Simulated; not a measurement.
# AsBr− (doublet): correlated methods under varied settings at distance As1–Br2 = 2.632 Å

Aim: run AsBr− (doublet) at one geometry under a spread of methods and options, and see what each costs and gives.

Computed with an electronic-structure code, Gaussian basis. Level: the settings change from run to run.

20 further runs of the same task are left out: 1 for a known fault of the program, 18 that didn't finish, 1 set aside as unsound or not needed.

## (1) The system

The geometry derives from a PBE0/def2-TZVPD stationary point (not a proven minimum). One bond is set to the value named and the two fragments are kept rigid. No spin-orbit coupling is included. The filled d shell of As, Br may be among the frozen orbitals whatever the setting's name suggests; the logs give the count.

2 atoms, charge -1, spin multiplicity 2.

Atoms are counted from 1 here; the program's logs count them from 0.

Bond lengths: As1–Br2 2.632 Å.

## (2) NEVPT2(3,3)/6-31G

Contents of in.yaml:

```yaml
crystal:
  periodic: [false, false, false]
  atoms:
    - {symbol: As, position_ang: [0.000000, 0.000000, 0.000000]}
    - {symbol: Br, position_ang: [0.000000, 0.000000, 2.632000]}
basis:
  gaussian: {orbitals: 6-31G}
total_charge: -1
magnetization: {spin_polarized: false, initial_magnetization: 1}
correlation: {method: sc_nevpt2, electrons: outside_noble_gas, active_space: {window: {electrons: 3, orbitals: 3}}}
```

Run with:

```console
$ dft run in.yaml --threads 1 --pin off --events-out ev --progress --plain --max-ram 2393MiB
```

Output:

```text
Functional definition: HF
  name "HF"
  cite "Fock, Z. Phys. 61, 126 (1930) doi:10.1007/BF01340294"
  parent pbe
  exchange = exact_x
  correlation = 0
516 factors; integrals over basis functions are off by at most 7.1e-4 eV
mean field evaluation 1: about -130775.8014 eV, gradient 1.3e1 eV
mean field evaluation 2: about -130775.8103 eV, gradient 1.3e1 eV
mean field evaluation 4: about -130776.4933 eV, gradient 1.1e0 eV
mean field evaluation 8: about -130776.5005 eV, gradient 1.4e-4 eV
mean field evaluation 16: about -130776.4997 eV, gradient 3.6e-1 eV
mean field -130776.50045666 eV, -4805.9477482864 hartree, gradient 2.1e-6 eV, S^2 0.750000; 2 other end points of the search recorded, 0 dependent functions left out
reference -130776.50045666 eV, -4805.9477482864 hartree; 35, 34 occupied and 23, 24 virtual orbitals, 516 factors
state -130776.81167146 eV, -4805.9591852196 hartree
state -130776.81167146 eV, -4805.9591852196 hartree; corrected -130778.52401285 eV, -4806.0221126049 hartree
Total energy: -130778.52401285 eV, -4806.0221126049 hartree
```

Run time: 2.8 s. Hardware: 1 thread of AMD EPYC 9R45, shared host.

From the report: 5 determinants; active occupations 1.96, 1.00, 0.04.

## (3) NEVPT2(1,2)/cc-pVDZ

Contents of in.yaml:

```yaml
crystal:
  periodic: [false, false, false]
  atoms:
    - {symbol: As, position_ang: [0.000000, 0.000000, 0.000000]}
    - {symbol: Br, position_ang: [0.000000, 0.000000, 2.632000]}
basis:
  gaussian: {orbitals: cc-pVDZ}
total_charge: -1
magnetization: {spin_polarized: false, initial_magnetization: 1}
correlation: {method: sc_nevpt2, electrons: outside_noble_gas, active_space: {window: {electrons: 1, orbitals: 2}}}
```

Launched as before.

Output:

```text
Functional definition: HF
  name "HF"
  cite "Fock, Z. Phys. 61, 126 (1930) doi:10.1007/BF01340294"
  parent pbe
  exchange = exact_x
  correlation = 0
646 factors; integrals over basis functions are off by at most 8.9e-4 eV
mean field evaluation 1: about -130793.1145 eV, gradient 1.2e1 eV
mean field evaluation 2: about -130793.1181 eV, gradient 1.2e1 eV
mean field evaluation 4: about -130793.7474 eV, gradient 7.8e-1 eV
mean field evaluation 8: about -130793.7522 eV, gradient 7.2e-4 eV
mean field evaluation 16: about -130793.7522 eV, gradient 8.4e-5 eV
mean field -130793.75221675 eV, -4806.5817387763 hartree, gradient 4.4e-6 eV, S^2 0.750000; 2 other end points of the search recorded, 0 dependent functions left out
reference -130793.75221675 eV, -4806.5817387763 hartree; 35, 34 occupied and 19, 20 virtual orbitals, 646 factors
state -130793.75221675 eV, -4806.5817387763 hartree
state -130793.75221675 eV, -4806.5817387763 hartree; corrected -130799.03615655 eV, -4806.7759199820 hartree
WARN: 1 active orbitals are nearly empty or full. The corrections depend on them more than the energy does, and are more stable in an active space without them
Total energy: -130799.03615655 eV, -4806.7759199820 hartree
```

Wall time 2.9 s (1 thread of AMD EPYC 9R45, shared host).

From the report: 1 determinant; active occupations 1.00, 0.00. 

## (4) MP2 on UHF/STO-3G

Contents of in.yaml:

```yaml
crystal:
  periodic: [false, false, false]
  atoms:
    - {symbol: As, position_ang: [0.000000, 0.000000, 0.000000]}
    - {symbol: Br, position_ang: [0.000000, 0.000000, 2.632000]}
basis:
  gaussian: {orbitals: STO-3G}
total_charge: -1
magnetization: {spin_polarized: true, initial_magnetization: 1}
hamiltonian: {pseudopotentials: {relativity: none}}
correlation: {method: mp2, electrons: all}
```

Launched as before.

Output:

```text
Functional definition: HF
  name "HF"
  cite "Fock, Z. Phys. 61, 126 (1930) doi:10.1007/BF01340294"
  parent pbe
  exchange = exact_x
  correlation = 0
347 factors; integrals over basis functions are off by at most 1.5e-5 eV
mean field evaluation 1: about -129357.2328 eV, gradient 2.5e0 eV
mean field evaluation 2: about -129357.2446 eV, gradient 2.5e0 eV
mean field evaluation 4: about -129357.3533 eV, gradient 2.9e-1 eV
mean field evaluation 8: about -129357.3571 eV, gradient 1.9e-6 eV
mean field evaluation 16: about -129357.2405 eV, gradient 7.7e-1 eV
mean field -129357.35714590 eV, -4753.7951935461 hartree, gradient 2.0e-6 eV, S^2 0.753689; 4 other end points of the search recorded, 0 dependent functions left out
reference -129357.35714590 eV, -4753.7951935461 hartree; 35, 34 occupied and 1, 2 virtual orbitals, 347 factors
second order -0.32285403 eV of doubles, -0.00000000 eV of singles
Total energy: -129357.67999993 eV, -4753.8070582128 hartree
```

Run time: 0.51 s. Hardware: 1 thread of AMD EPYC 9R45, shared host.

From the report: ⟨S²⟩ of the determinant 0.754 (pure doublet: 0.75).

## (5) BCCD on ROHF/6-31G*

Contents of in.yaml:

```yaml
crystal:
  periodic: [false, false, false]
  atoms:
    - {symbol: As, position_ang: [0.000000, 0.000000, 0.000000]}
    - {symbol: Br, position_ang: [0.000000, 0.000000, 2.632000]}
basis:
  gaussian: {orbitals: "6-31G*", fitting: {mean_field: def2-universal-jkfit}}
total_charge: -1
magnetization: {spin_polarized: false, initial_magnetization: 1}
correlation: {method: bccd, electrons: outside_noble_gas, diis_vectors: 2}
accuracy: high
```

The command is unchanged.

Output:

```text
Functional definition: HF
  name "HF"
  cite "Fock, Z. Phys. 61, 126 (1930) doi:10.1007/BF01340294"
  parent pbe
  exchange = exact_x
  correlation = 0
532 factors; integrals over basis functions are off by at most 1.0e-2 eV
mean field evaluation 1: about -130778.4186 eV, gradient 1.4e1 eV
mean field evaluation 2: about -130779.0697 eV, gradient 9.1e0 eV
mean field evaluation 4: about -130779.1904 eV, gradient 3.7e-1 eV
mean field evaluation 8: about -130778.4187 eV, gradient 1.4e1 eV
mean field evaluation 16: about -130779.1916 eV, gradient 2.2e-7 eV
mean field evaluation 32: about -130777.0758 eV, gradient 1.3e-1 eV
mean field evaluation 64: about -130776.9756 eV, gradient 7.8e0 eV
mean field -130779.19158958 eV, -4806.0466455972 hartree, gradient 1.5e-8 eV, S^2 0.750000; 3 other end points of the search recorded, 0 dependent functions left out
mean field evaluation 96: about -130779.3055 eV, gradient 6.1e-1 eV
determinant -130779.19158958 eV, -4806.0466455972 hartree, with singles and doubles -130785.20454175 eV, -4806.2676175137 hartree
determinant -130777.07625216 eV, -4805.9689083808 hartree, with singles and doubles -130783.24753088 eV, -4806.1956986906 hartree
28 core orbitals not correlated: weight in the atoms' cores, before any rotation towards them, 1.000 or more for the frozen orbitals, at most 0.000 for the correlated occupied ones
reference -130779.19158958 eV, -4806.0466455972 hartree; 7, 6 occupied and 35, 36 virtual orbitals, 532 factors
second order -5.28415082 eV of doubles, -0.05636699 eV of singles
cycle   1  -6.00663898 eV  change   -1.1e-1 eV  update   1.2e-2
cycle   2  -6.00969605 eV  change   -3.1e-3 eV  update   2.9e-3
cycle   3  -6.01127960 eV  change   -1.6e-3 eV  update   1.4e-3
cycle   4  -6.01110300 eV  change    1.8e-4 eV  update   5.6e-4
cycle   5  -6.01123936 eV  change   -1.4e-4 eV  update   2.9e-4
cycle   6  -6.01119858 eV  change    4.1e-5 eV  update   1.5e-4
cycle   7  -6.01124358 eV  change   -4.5e-5 eV  update   7.1e-5
cycle   8  -6.01123600 eV  change    7.6e-6 eV  update   3.5e-5
cycle   9  -6.01124222 eV  change   -6.2e-6 eV  update   1.9e-5
cycle  10  -6.01123847 eV  change    3.7e-6 eV  update   1.1e-5
cycle  11  -6.01123841 eV  change    5.7e-8 eV  update   6.4e-6
cycle  12  -6.01123548 eV  change    2.9e-6 eV  update   4.0e-6
cycle  13  -6.01123544 eV  change    4.3e-8 eV  update   2.0e-6
cycle  14  -6.01123458 eV  change    8.6e-7 eV  update   1.3e-6
cycle  15  -6.01123449 eV  change    8.9e-8 eV  update   8.1e-7
cycle  16  -6.01123444 eV  change    5.4e-8 eV  update   5.0e-7
cycle  17  -6.01123451 eV  change   -7.6e-8 eV  update   3.4e-7
cycle  18  -6.01123451 eV  change    4.3e-9 eV  update   1.9e-7
cycle  19  -6.01123462 eV  change   -1.1e-7 eV  update   1.1e-7
cycle  20  -6.01123464 eV  change   -2.4e-8 eV  update   7.0e-8
cycle  21  -6.01123463 eV  change    1.4e-8 eV  update   4.4e-8
cycle  22  -6.01123465 eV  change   -2.1e-8 eV  update   3.6e-8
cycle  23  -6.01123465 eV  change    1.1e-9 eV  update   2.4e-8
cycle  24  -6.01123450 eV  change    1.5e-7 eV  update   7.1e-8
cycle  25  -6.01123450 eV  change   3.3e-10 eV  update   2.8e-8
cycle  26  -6.01123448 eV  change    1.6e-8 eV  update   1.3e-8
cycle  27  -6.01123448 eV  change    1.6e-9 eV  update   7.5e-9
cycle  28  -6.01123448 eV  change    1.1e-9 eV  update   4.0e-9
cycle  29  -6.01123448 eV  change  -6.6e-10 eV  update   2.1e-9
cycle  30  -6.01123448 eV  change   1.0e-10 eV  update   1.1e-9
Total energy: -130785.20282406 eV, -4806.2675543897 hartree
```

Wall time 7.5 s (1 thread of AMD EPYC 9R45, shared host).

From the report: correlation -6.0112 eV; largest double amplitude 0.08.

## (6) MP2 on ROHF/aug-cc-pVDZ

Contents of in.yaml:

```yaml
crystal:
  periodic: [false, false, false]
  atoms:
    - {symbol: As, position_ang: [0.000000, 0.000000, 0.000000]}
    - {symbol: Br, position_ang: [0.000000, 0.000000, 2.632000]}
basis:
  gaussian: {orbitals: aug-cc-pVDZ}
total_charge: -1
magnetization: {spin_polarized: false, initial_magnetization: 1}
correlation: {method: mp2, electrons: outside_noble_gas}
scf: {lower_state_search: off}
```

Same command.

Output:

```text
Functional definition: HF
  name "HF"
  cite "Fock, Z. Phys. 61, 126 (1930) doi:10.1007/BF01340294"
  parent pbe
  exchange = exact_x
  correlation = 0
these checks for a lower state are left out or cut short: stability, starts, cluster_reference, orbital_swaps, neighbouring_geometries, increment
819 factors; integrals over basis functions are off by at most 6.2e-4 eV
mean field evaluation 1: about -130793.2331 eV, gradient 1.4e1 eV
mean field evaluation 2: about -130793.2333 eV, gradient 1.4e1 eV
mean field evaluation 4: about -130794.2461 eV, gradient 1.1e0 eV
mean field evaluation 8: about -130794.2595 eV, gradient 2.2e-4 eV
mean field -130794.25952455 eV, -4806.6003819939 hartree, gradient 2.6e-6 eV, S^2 0.750000; 0 other end points of the search recorded, 0 dependent functions left out
28 core orbitals not correlated: weight in the atoms' cores, before any rotation towards them, 1.000 or more for the frozen orbitals, at most 0.000 for the correlated occupied ones
reference -130794.25952455 eV, -4806.6003819939 hartree; 7, 6 occupied and 37, 38 virtual orbitals, 819 factors
second order -5.79888906 eV of doubles, -0.05956915 eV of singles
Total energy: -130800.11798276 eV, -4806.8156763622 hartree
Checks for a lower state left out: stability, starts, cluster_reference, orbital_swaps, neighbouring_geometries, increment
```

Run time: 1 s. Hardware: 1 thread of AMD EPYC 9R45, shared host.

## (7) MP2 on UHF/aug-cc-pVDZ

Changes to in.yaml since step 6:

```diff
@@ -8,4 +8,5 @@
 total_charge: -1
-magnetization: {spin_polarized: false, initial_magnetization: 1}
+magnetization: {spin_polarized: true, initial_magnetization: 1}
 correlation: {method: mp2, electrons: outside_noble_gas}
-scf: {lower_state_search: off}
+accuracy: high
+output: {forces: true}
```

Launched as before.

Output:

```text
Functional definition: HF
  name "HF"
  cite "Fock, Z. Phys. 61, 126 (1930) doi:10.1007/BF01340294"
  parent pbe
  exchange = exact_x
  correlation = 0
1268 factors; integrals over basis functions are off by at most 4.6e-9 eV
mean field evaluation 1: about -130793.2119 eV, gradient 1.0e1 eV
mean field evaluation 2: about -130793.2160 eV, gradient 1.0e1 eV
mean field evaluation 4: about -130794.3127 eV, gradient 1.3e0 eV
mean field evaluation 8: about -130794.3575 eV, gradient 3.0e-3 eV
mean field evaluation 16: about -130794.3790 eV, gradient 2.9e-1 eV
mean field evaluation 32: about -130794.3574 eV, gradient 6.1e-2 eV
mean field evaluation 64: about -130793.7244 eV, gradient 2.8e-5 eV
mean field evaluation 96: about -130794.1999 eV, gradient 2.9e0 eV
mean field evaluation 128: about -130793.7784 eV, gradient 3.9e0 eV
mean field evaluation 160: about -130794.3575 eV, gradient 7.1e-4 eV
mean field -130794.38693926 eV, -4806.6050643983 hartree, gradient 3.5e-8 eV, S^2 1.072484; 17 other end points of the search recorded, 0 dependent functions left out
28 core orbitals not correlated: weight in the atoms' cores, before any rotation towards them, 1.000 or more for the frozen orbitals, at most 0.000 for the correlated occupied ones
reference -130794.38693926 eV, -4806.6050643983 hartree; 7, 6 occupied and 37, 38 virtual orbitals, 1268 factors
second order -5.62838267 eV of doubles, -0.00000000 eV of singles
the calculation of the forces begins
Total energy: -130800.01532193 eV, -4806.8119036462 hartree
Atom 0 at     0.000000     0.000000     0.000000 Å, force    -0.000000     0.000000     1.270602 eV/Å
Atom 1 at     0.000000     0.000000     2.632000 Å, force     0.000000    -0.000000    -1.270602 eV/Å
Dipole moment:    -0.010728    -0.000000     0.237272 e Å
```

Wall time 16 s (1 thread of AMD EPYC 9R45, shared host).

From the report: ⟨S²⟩ of the determinant 1.072 (pure doublet: 0.75).

(Part 1 of 2 ends here.)
